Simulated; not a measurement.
# PdSiH₃+ (singlet): PBE0, B3LYP over a scan of the distance Si2–H3, def2-SVP, part 2 of 3

The steps go on from the part before.

### Step 9. PBE0, 2.689 Å

in.yaml

```yaml
crystal:
  periodic: [false, false, false]
  atoms:
    - {symbol: Pd, position_ang: [-0.007551, 0.007438, 0.500548]}
    - {symbol: Si, position_ang: [-0.001994, 0.007438, -1.677074]}
    - {symbol: H, position_ang: [-0.271665, -2.244709, -3.121314]}
    - {symbol: H, position_ang: [-0.150137, 1.244647, -2.470462]}
    - {symbol: H, position_ang: [1.274553, 0.007438, -0.526495]}
basis:
  gaussian: {orbitals: def2-SVP}
total_charge: 1
magnetization: {spin_polarized: true, initial_magnetization: 0}
hamiltonian: {xc: {name: PBE0}}
output: {forces: true, orbitals: {seedname: orbitals}}
```

On the command line:

```
$ dft run in.yaml --threads 1 --pin off --events-out ev --progress --plain --max-ram 2393MiB
```

The log of the run:

```text
Functional definition: PBE0
  name "PBE0"
  cite "Adamo & Barone, J. Chem. Phys. 110, 6158 (1999) doi:10.1063/1.478522"
  cite "Perdew, Burke & Ernzerhof, Phys. Rev. Lett. 77, 3865 (1996) doi:10.1103/PhysRevLett.77.3865"
  parent pbe
  parameter a = 0.25
  parameter kappa = 0.804
  parameter beta = 0.06672455060314922
  exchange = (1 - a)*pbe_x(kappa = kappa, mu = beta*pi^2/3) + a*exact_x
  correlation = pbe_c(beta = beta)
654 factors; integrals over basis functions are off by at most 1.1e-3 eV
mean field evaluation 1: about -11363.1978 eV, gradient 5.7e1 eV
mean field evaluation 2: about -10826.3580 eV, gradient 2.3e2 eV
mean field evaluation 4: about -11382.6520 eV, gradient 2.1e1 eV
mean field evaluation 8: about -11388.2200 eV, gradient 7.7e-1 eV
mean field evaluation 16: about -11388.2363 eV, gradient 1.6e-3 eV
mean field evaluation 32: about -11388.4594 eV, gradient 3.7e-4 eV
mean field evaluation 64: about -11387.3230 eV, gradient 7.1e0 eV
mean field -11388.45944505 eV, -418.5181652304 hartree, gradient 2.5e-5 eV, S^2 0.587201; 5 other end points of the search recorded, 0 dependent functions left out
the calculation of the forces begins
reference -11388.45947994 eV, -418.5181665127 hartree; 17, 17 occupied and 47, 47 virtual orbitals, 654 factors
Total energy: -11388.45947994 eV, -418.5181665127 hartree
Atom 0 at    -0.007551     0.007438     0.500548 Å, force     0.064928    -0.104449     0.276320 eV/Å
Atom 1 at    -0.001994     0.007438    -1.677074 Å, force    -0.402175    -1.429409    -0.842384 eV/Å
Atom 2 at    -0.271665    -2.244709    -3.121314 Å, force     0.121716     1.092671     0.689826 eV/Å
Atom 3 at    -0.150137     1.244647    -2.470462 Å, force     0.101360     0.293281    -0.254158 eV/Å
Atom 4 at     1.274553     0.007438    -0.526495 Å, force     0.114172     0.147906     0.130396 eV/Å
Dipole moment:    -0.090459    -0.043977    -0.531387 e Å
```

It took 8 s on 1 thread of Intel Xeon Platinum 8488C, shared host.

From the report: ⟨S²⟩ of the determinant 0.587 (pure singlet: 0.00). The determinant is far from a pure spin state, so its energy mixes those of several spin states (harmless only where they are near-degenerate, as at dissociation).

From 1.477 Å: +3.206 eV.

### Step 10. PBE0, 3.324 Å

in.yaml

```yaml
crystal:
  periodic: [false, false, false]
  atoms:
    - {symbol: Pd, position_ang: [-0.007084, 0.011336, 0.503048]}
    - {symbol: Si, position_ang: [-0.001527, 0.011336, -1.674574]}
    - {symbol: H, position_ang: [-0.334880, -2.772650, -3.459868]}
    - {symbol: H, position_ang: [-0.149670, 1.248545, -2.467962]}
    - {symbol: H, position_ang: [1.275020, 0.011336, -0.523995]}
basis:
  gaussian: {orbitals: def2-SVP}
total_charge: 1
magnetization: {spin_polarized: true, initial_magnetization: 0}
hamiltonian: {xc: {name: PBE0}}
output: {forces: true, orbitals: {seedname: orbitals}}
```

The command is unchanged.

The log of the run:

```text
Functional definition: PBE0
  name "PBE0"
  cite "Adamo & Barone, J. Chem. Phys. 110, 6158 (1999) doi:10.1063/1.478522"
  cite "Perdew, Burke & Ernzerhof, Phys. Rev. Lett. 77, 3865 (1996) doi:10.1103/PhysRevLett.77.3865"
  parent pbe
  parameter a = 0.25
  parameter kappa = 0.804
  parameter beta = 0.06672455060314922
  exchange = (1 - a)*pbe_x(kappa = kappa, mu = beta*pi^2/3) + a*exact_x
  correlation = pbe_c(beta = beta)
655 factors; integrals over basis functions are off by at most 1.1e-3 eV
mean field evaluation 1: about -11359.5479 eV, gradient 5.8e1 eV
mean field evaluation 2: about -10799.9845 eV, gradient 2.2e2 eV
mean field evaluation 4: about -11379.3089 eV, gradient 2.3e1 eV
mean field evaluation 8: about -11386.0865 eV, gradient 8.1e0 eV
mean field evaluation 16: about -11387.0264 eV, gradient 5.5e-3 eV
mean field evaluation 32: about -11388.0215 eV, gradient 1.2e0 eV
mean field evaluation 64: about -11387.8413 eV, gradient 2.0e0 eV
mean field -11388.05816219 eV, -418.5034183576 hartree, gradient 1.8e-5 eV, S^2 0.925096; 7 other end points of the search recorded, 0 dependent functions left out
the calculation of the forces begins
reference -11388.05820258 eV, -418.5034198419 hartree; 17, 17 occupied and 47, 47 virtual orbitals, 655 factors
Total energy: -11388.05820258 eV, -418.5034198419 hartree
Atom 0 at    -0.007084     0.011336     0.503048 Å, force     0.074252    -0.130438     0.311451 eV/Å
Atom 1 at    -0.001527     0.011336    -1.674574 Å, force    -0.404934    -0.647344    -0.298629 eV/Å
Atom 2 at    -0.334880    -2.772650    -3.459868 Å, force     0.026374     0.225380     0.141650 eV/Å
Atom 3 at    -0.149670     1.248545    -2.467962 Å, force     0.157838     0.357205    -0.283603 eV/Å
Atom 4 at     1.275020     0.011336    -0.523995 Å, force     0.146470     0.195197     0.129131 eV/Å
Dipole moment:    -0.078741     0.005830    -0.499276 e Å
```

It took 7.5 s on 1 thread of Intel Xeon Platinum 8488C, shared host.

From the report: ⟨S²⟩ of the determinant 0.925 (pure singlet: 0.00). The determinant is far from a pure spin state, so its energy mixes those of several spin states (harmless only where they are near-degenerate, as at dissociation).

From 1.477 Å: +3.607 eV.

### Step 11. PBE0, 4.060 Å

in.yaml

```yaml
crystal:
  periodic: [false, false, false]
  atoms:
    - {symbol: Pd, position_ang: [-0.006543, 0.015854, 0.505945]}
    - {symbol: Si, position_ang: [-0.000986, 0.015854, -1.671677]}
    - {symbol: H, position_ang: [-0.408151, -3.384562, -3.852270]}
    - {symbol: H, position_ang: [-0.149129, 1.253063, -2.465065]}
    - {symbol: H, position_ang: [1.275561, 0.015854, -0.521098]}
basis:
  gaussian: {orbitals: def2-SVP}
total_charge: 1
magnetization: {spin_polarized: true, initial_magnetization: 0}
hamiltonian: {xc: {name: PBE0}}
output: {orbitals: {seedname: orbitals}}
```

Launched as before.

The log of the run, shortened:

```text
Functional definition: PBE0
  name "PBE0"
  cite "Adamo & Barone, J. Chem. Phys. 110, 6158 (1999) doi:10.1063/1.478522"
  cite "Perdew, Burke & Ernzerhof, Phys. Rev. Lett. 77, 3865 (1996) doi:10.1103/PhysRevLett.77.3865"
  parent pbe
[...]
655 factors; integrals over basis functions are off by at most 1.1e-3 eV
[...]
mean field -11387.95956079 eV, -418.4997948227 hartree, gradient 1.2e-5 eV, S^2 0.996482; 7 other end points of the search recorded, 0 dependent functions left out
reference -11387.95960490 eV, -418.4997964439 hartree; 17, 17 occupied and 47, 47 virtual orbitals, 655 factors
Total energy: -11387.95960490 eV, -418.4997964439 hartree
```

It took 8 s on 1 thread of Intel Xeon Platinum 8488C, shared host.

From the report: ⟨S²⟩ of the determinant 0.996 (pure singlet: 0.00). The determinant is far from a pure spin state, so its energy mixes those of several spin states (harmless only where they are near-degenerate, as at dissociation).

From 1.477 Å: +3.706 eV.

The fields below are evaluated on a grid from the run's orbitals.

Frontier orbitals at PBE0/def2-SVP (alpha spin), with the share of their density that lies nearest to each atom:

| orbital | energy (eV) | lies on |
| --- | --- | --- |
| HOMO | -12.12 | H3 99 % |
| LUMO | -9.26 | Si2 43 %; Pd1 34 %; H5 13 % |

ELF in a plane through or near 3 of the atoms.

Values, 10 rows by 14 columns:
```
0.00 0.00 0.00 0.00 0.00 0.00 0.00 0.00 0.00 0.00 0.00 0.00 0.00 0.00
0.00 0.00 0.00 0.00 0.00 0.00 0.00 0.00 0.00 0.00 0.00 0.00 0.00 0.00
0.00 0.00 0.00 0.00 0.03 0.12 0.10 0.02 0.00 0.00 0.00 0.01 0.00 0.00
0.00 0.00 0.00 0.02 0.21 0.64 0.21 0.17 0.07 0.00 0.90 1.00 0.62 0.00
0.00 0.00 0.00 0.04 0.34 0.62 0.38 0.75 0.68 0.02 1.00 1.00 1.00 0.01
0.00 0.00 0.00 0.02 0.16 0.35 0.46 0.39 0.95 0.02 0.93 1.00 0.97 0.00
0.00 0.00 0.00 0.00 0.02 0.24 0.82 0.62 0.59 0.02 0.04 0.59 0.04 0.00
0.00 0.00 0.00 0.00 0.01 0.74 1.00 0.96 0.06 0.00 0.00 0.00 0.00 0.00
0.00 0.00 0.00 0.00 0.00 0.12 0.84 0.40 0.00 0.00 0.00 0.00 0.00 0.00
0.00 0.00 0.00 0.00 0.00 0.00 0.00 0.00 0.00 0.00 0.00 0.00 0.00 0.00
```
The map spans 12.7 Å across and 8.8 Å up, centred on the molecule. Atoms in the plane (x, y in Å): Si2 (-0.2, -0.4), H3 (3.7, 0.4), H4 (-0.6, -1.8).

On the surface of density 0.002 e/bohr³ the electrostatic potential runs from 2.72 to 7.96 V.

The spin density lies nearest to H3 48 %; Si2 30 % (beta excess); Pd1 12 % (beta excess).

### Step 12. PBE0, 5.098 Å

in.yaml

```yaml
crystal:
  periodic: [false, false, false]
  atoms:
    - {symbol: Pd, position_ang: [-0.005780, 0.022225, 0.510030]}
    - {symbol: Si, position_ang: [-0.000223, 0.022225, -1.667592]}
    - {symbol: H, position_ang: [-0.511485, -4.247558, -4.405686]}
    - {symbol: H, position_ang: [-0.148366, 1.259434, -2.460980]}
    - {symbol: H, position_ang: [1.276324, 0.022225, -0.517013]}
basis:
  gaussian: {orbitals: def2-SVP}
total_charge: 1
magnetization: {spin_polarized: true, initial_magnetization: 0}
hamiltonian: {xc: {name: PBE0}}
output: {orbitals: {seedname: orbitals}}
```

The command is unchanged.

The log of the run, shortened:

```text
Functional definition: PBE0
  name "PBE0"
  cite "Adamo & Barone, J. Chem. Phys. 110, 6158 (1999) doi:10.1063/1.478522"
  cite "Perdew, Burke & Ernzerhof, Phys. Rev. Lett. 77, 3865 (1996) doi:10.1103/PhysRevLett.77.3865"
  parent pbe
[...]
654 factors; integrals over basis functions are off by at most 1.1e-3 eV
[...]
mean field -11387.93638635 eV, -418.4989431779 hartree, gradient 4.5e-5 eV, S^2 1.011007; 7 other end points of the search recorded, 0 dependent functions left out
reference -11387.93643289 eV, -418.4989448880 hartree; 17, 17 occupied and 47, 47 virtual orbitals, 654 factors
Total energy: -11387.93643289 eV, -418.4989448880 hartree
```

Wall time 11 s (1 thread of Intel Xeon Platinum 8488C, shared host).

From the report: ⟨S²⟩ of the determinant 1.011 (pure singlet: 0.00). The determinant is far from a pure spin state, so its energy mixes those of several spin states (harmless only where they are near-degenerate, as at dissociation).

From 1.477 Å: +3.729 eV.

### Step 13. B3LYP, 1.200 Å

in.yaml

```yaml
crystal:
  periodic: [false, false, false]
  atoms:
    - {symbol: Pd, position_ang: [-0.008645, -0.001701, 0.494687]}
    - {symbol: Si, position_ang: [-0.003088, -0.001701, -1.682935]}
    - {symbol: H, position_ang: [-0.123432, -1.006751, -2.327445]}
    - {symbol: H, position_ang: [-0.151231, 1.235508, -2.476323]}
    - {symbol: H, position_ang: [1.273459, -0.001701, -0.532356]}
basis:
  gaussian: {orbitals: def2-SVP}
total_charge: 1
magnetization: {spin_polarized: true, initial_magnetization: 0}
hamiltonian: {xc: {name: B3LYP}}
```

The command is unchanged.

The log of the run, shortened:

```text
Functional definition: B3LYP
  name "B3LYP"
  cite "Stephens, Devlin, Chabalowski & Frisch, J. Phys. Chem. 98, 11623 (1994) doi:10.1021/j100096a001"
  cite "Becke, Phys. Rev. A 38, 3098 (1988) doi:10.1103/PhysRevA.38.3098"
  cite "Lee, Yang & Parr, Phys. Rev. B 37, 785 (1988) doi:10.1103/PhysRevB.37.785"
  cite "Vosko, Wilk & Nusair, Can. J. Phys. 58, 1200 (1980) doi:10.1139/p80-159"
[...]
652 factors; integrals over basis functions are off by at most 1.2e-3 eV
[...]
mean field -11396.02661229 eV, -418.7962534974 hartree, gradient 6.8e-5 eV, S^2 0.000000; 1 other end points of the search recorded, 0 dependent functions left out
reference -11396.02683539 eV, -418.7962616961 hartree; 17, 17 occupied and 47, 47 virtual orbitals, 652 factors
Total energy: -11396.02683539 eV, -418.7962616961 hartree
```

Wall time 2.9 s (1 thread of Intel Xeon Platinum 8488C, shared host).

From the report: ⟨S²⟩ of the determinant 0.000 (pure singlet: 0.00).

### Step 14. B3LYP, 1.329 Å

in.yaml

```yaml
crystal:
  periodic: [false, false, false]
  atoms:
    - {symbol: Pd, position_ang: [-0.008550, -0.000910, 0.495195]}
    - {symbol: Si, position_ang: [-0.002993, -0.000910, -1.682427]}
    - {symbol: H, position_ang: [-0.136274, -1.114002, -2.396223]}
    - {symbol: H, position_ang: [-0.151136, 1.236299, -2.475815]}
    - {symbol: H, position_ang: [1.273554, -0.000910, -0.531848]}
basis:
  gaussian: {orbitals: def2-SVP}
total_charge: 1
magnetization: {spin_polarized: true, initial_magnetization: 0}
hamiltonian: {xc: {name: B3LYP}}
```

Launched as before.

The log of the run, shortened:

```text
Functional definition: B3LYP
  name "B3LYP"
  cite "Stephens, Devlin, Chabalowski & Frisch, J. Phys. Chem. 98, 11623 (1994) doi:10.1021/j100096a001"
  cite "Becke, Phys. Rev. A 38, 3098 (1988) doi:10.1103/PhysRevA.38.3098"
  cite "Lee, Yang & Parr, Phys. Rev. B 37, 785 (1988) doi:10.1103/PhysRevB.37.785"
  cite "Vosko, Wilk & Nusair, Can. J. Phys. 58, 1200 (1980) doi:10.1139/p80-159"
[...]
651 factors; integrals over basis functions are off by at most 1.3e-3 eV
[...]
mean field -11396.90036213 eV, -418.8283632118 hartree, gradient 6.7e-5 eV, S^2 0.000000; 1 other end points of the search recorded, 0 dependent functions left out
reference -11396.90058708 eV, -418.8283714786 hartree; 17, 17 occupied and 47, 47 virtual orbitals, 651 factors
Total energy: -11396.90058708 eV, -418.8283714786 hartree
```

Run time: 3.2 s. Hardware: 1 thread of Intel Xeon Platinum 8488C, shared host.

From the report: ⟨S²⟩ of the determinant 0.000 (pure singlet: 0.00).

### Step 15. B3LYP, 1.477 Å

in.yaml

```yaml
crystal:
  periodic: [false, false, false]
  atoms:
    - {symbol: Pd, position_ang: [-0.008441, 0.000000, 0.495778]}
    - {symbol: Si, position_ang: [-0.002884, 0.000000, -1.681844]}
    - {symbol: H, position_ang: [-0.151027, -1.237209, -2.475232]}
    - {symbol: H, position_ang: [-0.151027, 1.237209, -2.475232]}
    - {symbol: H, position_ang: [1.273663, 0.000000, -0.531265]}
basis:
  gaussian: {orbitals: def2-SVP}
total_charge: 1
magnetization: {spin_polarized: true, initial_magnetization: 0}
hamiltonian: {xc: {name: B3LYP}}
```

Same command.

The log of the run, shortened:

```text
Functional definition: B3LYP
  name "B3LYP"
  cite "Stephens, Devlin, Chabalowski & Frisch, J. Phys. Chem. 98, 11623 (1994) doi:10.1021/j100096a001"
  cite "Becke, Phys. Rev. A 38, 3098 (1988) doi:10.1103/PhysRevA.38.3098"
  cite "Lee, Yang & Parr, Phys. Rev. B 37, 785 (1988) doi:10.1103/PhysRevB.37.785"
  cite "Vosko, Wilk & Nusair, Can. J. Phys. 58, 1200 (1980) doi:10.1139/p80-159"
[...]
652 factors; integrals over basis functions are off by at most 1.3e-3 eV
[...]
mean field -11397.17626744 eV, -418.8385025450 hartree, gradient 2.4e-5 eV, S^2 0.000000; 1 other end points of the search recorded, 0 dependent functions left out
reference -11397.17649341 eV, -418.8385108492 hartree; 17, 17 occupied and 47, 47 virtual orbitals, 652 factors
Total energy: -11397.17649341 eV, -418.8385108492 hartree
```

It took 3.1 s on 1 thread of Intel Xeon Platinum 8488C, shared host.

From the report: ⟨S²⟩ of the determinant 0.000 (pure singlet: 0.00).

### Step 16. B3LYP, 1.594 Å

in.yaml

```yaml
crystal:
  periodic: [false, false, false]
  atoms:
    - {symbol: Pd, position_ang: [-0.008355, 0.000717, 0.496238]}
    - {symbol: Si, position_ang: [-0.002798, 0.000717, -1.681384]}
    - {symbol: H, position_ang: [-0.162656, -1.334323, -2.537509]}
    - {symbol: H, position_ang: [-0.150941, 1.237926, -2.474772]}
    - {symbol: H, position_ang: [1.273749, 0.000717, -0.530805]}
basis:
  gaussian: {orbitals: def2-SVP}
total_charge: 1
magnetization: {spin_polarized: true, initial_magnetization: 0}
hamiltonian: {xc: {name: B3LYP}}
```

The command is unchanged.

The log of the run, shortened:

```text
Functional definition: B3LYP
  name "B3LYP"
  cite "Stephens, Devlin, Chabalowski & Frisch, J. Phys. Chem. 98, 11623 (1994) doi:10.1021/j100096a001"
  cite "Becke, Phys. Rev. A 38, 3098 (1988) doi:10.1103/PhysRevA.38.3098"
  cite "Lee, Yang & Parr, Phys. Rev. B 37, 785 (1988) doi:10.1103/PhysRevB.37.785"
  cite "Vosko, Wilk & Nusair, Can. J. Phys. 58, 1200 (1980) doi:10.1139/p80-159"
[...]
654 factors; integrals over basis functions are off by at most 1.3e-3 eV
[...]
mean field -11397.07684551 eV, -418.8348488562 hartree, gradient 6.3e-5 eV, S^2 0.000000; 1 other end points of the search recorded, 0 dependent functions left out
reference -11397.07707184 eV, -418.8348571739 hartree; 17, 17 occupied and 47, 47 virtual orbitals, 654 factors
Total energy: -11397.07707184 eV, -418.8348571739 hartree
```

Run time: 3 s. Hardware: 1 thread of Intel Xeon Platinum 8488C, shared host.

From the report: ⟨S²⟩ of the determinant 0.000 (pure singlet: 0.00).

From 1.477 Å: +0.099 eV.

(Part 2 of 3 ends here.)
